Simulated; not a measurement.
# PbS6: what a guessed cell relaxes into, part 2 of 2

Aim: relax a trial structure of PbS6 and see where it ends.

DFT PBE, scalar-relativistic, plane waves, PAW. Earlier steps stand in the parts before.

### 4 Final relaxation

The end of the coarse run is made exact in the group found at a tolerance of 0.06 Å and reduced to its primitive cell.

input.yaml reads:

```yaml
crystal:
  lattice:
    - [6.2193596808, 0.0, 0.0]
    - [0.0, 6.2193596808, 0.0]
    - [0.0, 0.0, 6.2193596808]
  atoms:
    - { symbol: Pb, position: [0.0, 0.0, 0.0] }
    - { symbol: S, position: [0.8433555226, 0.5, 0.5] }
    - { symbol: S, position: [0.1566444774, 0.5, 0.5] }
    - { symbol: S, position: [0.5, 0.5, 0.8433555226] }
    - { symbol: S, position: [0.5, 0.5, 0.1566444774] }
    - { symbol: S, position: [0.5, 0.1566444774, 0.5] }
    - { symbol: S, position: [0.5, 0.8433555226, 0.5] }
basis:
  ecutwfc: 420
kpoints:
  mp_grid: { grid: [6, 6, 6] }
hamiltonian:
  xc: pbe
scf:
  occupations: { method: gaussian, width: 0.1 }
output:
  forces: true
  stress: true
  eigenvalues: true
relax:
  adjacent_minimum: "off"
  f_tol: 0.01
  max_steps: 80
  cell: { stress_tol: 0.05 }
```

On the command line:

```sh
$ dft run input.yaml --threads 1 --pin off --max-ram 2048MiB --backend cpu --events-out ev --progress --plain --runs-dir out
```

The program printed, shortened:

```text
Warning: RAYON_NUM_THREADS=1 ignored (pool sized by the plan → 1); use --threads N
[...]
Pseudopotentials: kind: paw
Pseudopotential: Pb, paw, valence charge 14, recommended cutoff 420 eV (normal), Pb.paw
Pseudopotential: S, paw, valence charge 6, recommended cutoff 420 eV (normal), S.paw
Functional definition: PBE
[...]
Crystal: 7 atoms, lattice volume = 240.568 Å³
Basis set: ecut = 420 eV, 4729 PW (Γ), exchange–correlation on 90×90×90 points (8 copies of the dense FFT grid, shifted against one another)
Bands: 32, of which v1, the nominal top of the filled ones, is band 25 counted from 1 (24 counted from 0)
Symmetry: 48 space group operations
Space group: Pm-3m (ITA 221), of the structure as read, at distance tolerance 6.2e-5 Å
k-points: 20 of 216
[...]
SCF iter   1: F=—  HF=-17314.181087 eV  |F-HF|=—  |Δ(HF+E_count)|=         —  Δρ=1.46e-2  dr2=3.19e0  ethr=1.77e-3  ⟨swp⟩=6.5  Hψ=2970  notcnv=0
[...]
  atom   7  S      0.00000000     0.00502285     0.00000000
[...]
--- Stress (GPa, compression-positive) ---
       -0.010161      -0.000000       0.000000
        0.000000      -0.010161       0.000000
       -0.000000       0.000000      -0.010161
  P = ⅓ Tr σ = -0.0102 GPa (-0.102 kbar)
--- Band table (eV; the first three rows and the last of 20) ---
[...]
--- Relaxed structure (1 steps of the walk, 1 accepted, 1 SCFs on fresh bases) ---
  F+E_penalty+E_count = -17313.83732470 eV   max|allowed force component| = 5.023e-3 eV/Å   (the final SCF, on the basis selected at the relaxed cell)
  cell:  # Å, volume = 240.5675 Å³
    - [6.2193596808, 0.0, 0.0]
    - [0.0, 6.2193596808, 0.0]
    - [0.0, 0.0, 6.2193596808]
  atoms:
    - { symbol: Pb, position: [0.0, 0.0, 0.0] }
    - { symbol: S, position: [0.8433555226000001, 0.5, 0.5] }
    - { symbol: S, position: [0.1566444774, 0.5, 0.5] }
    - { symbol: S, position: [0.5, 0.5, 0.8433555226000001] }
    - { symbol: S, position: [0.5, 0.5, 0.1566444774] }
    - { symbol: S, position: [0.5, 0.1566444774, 0.5] }
    - { symbol: S, position: [0.5, 0.8433555226000001, 0.5] }
```

It took 11 s on 1 thread of Intel Xeon 6975P-C (Granite Rapids), shared host; peak memory 0.57 GiB.

The steps of the relaxation:

```csv
step,E - E(step 1) (eV/cell),largest force component (eV/Å),pressure (GPa),volume (Å³)
1,0.0000,0.0050,-0.01,240.57
2,0.0000,0.0050,-0.01,240.57
```

Step 1 is the start. Step 2 repeats the geometry before it on a plane-wave basis chosen anew for that cell, so its energy need not be comparable with the rows above.

|  | before | after | change |
| --- | --- | --- | --- |
| a (Å) | 6.219 | 6.219 | 0.0 % |
| b (Å) | 6.219 | 6.219 | 0.0 % |
| c (Å) | 6.219 | 6.219 | 0.0 % |
| volume (Å³/atom) | 34.37 | 34.37 | 0.0 % |
| shortest distance (Å) | 1.948 | 1.948 | 0.0 % |
| space group (0.01 Å) | Pm-3m | Pm-3m | same |

Forces and stress were held to the start's 48 operations: a distortion of lower symmetry was not tested.

### 5 Results

The summary covers parts 1 to 2. Changes of volume or cell count from the first structure of part 1.

```
                              quantity                                                                      value
symmetry at the end (tolerance 0.05 Å)                                                space group Pm-3m (No. 221)
                     conventional cell  a = 6.219 Å, b = 6.219 Å, c = 6.219 Å, α = 90.00°, β = 90.00°, γ = 90.00°
                                volume                                                              34.37 Å³/atom
              energy over the elements                                                              +0.71 eV/atom
                       gap on the mesh                                                               none (metal)
```

**Reading.** The space group Pm-3m (No. 221) is kept, and the volume per atom grows by 47.9 % from the first guess. The formation energy is positive, so the separate elements lie lower. No finished test with a distortion of lower symmetry is shown, so the end may be a saddle point. Spin-orbit coupling is left out for Pb.
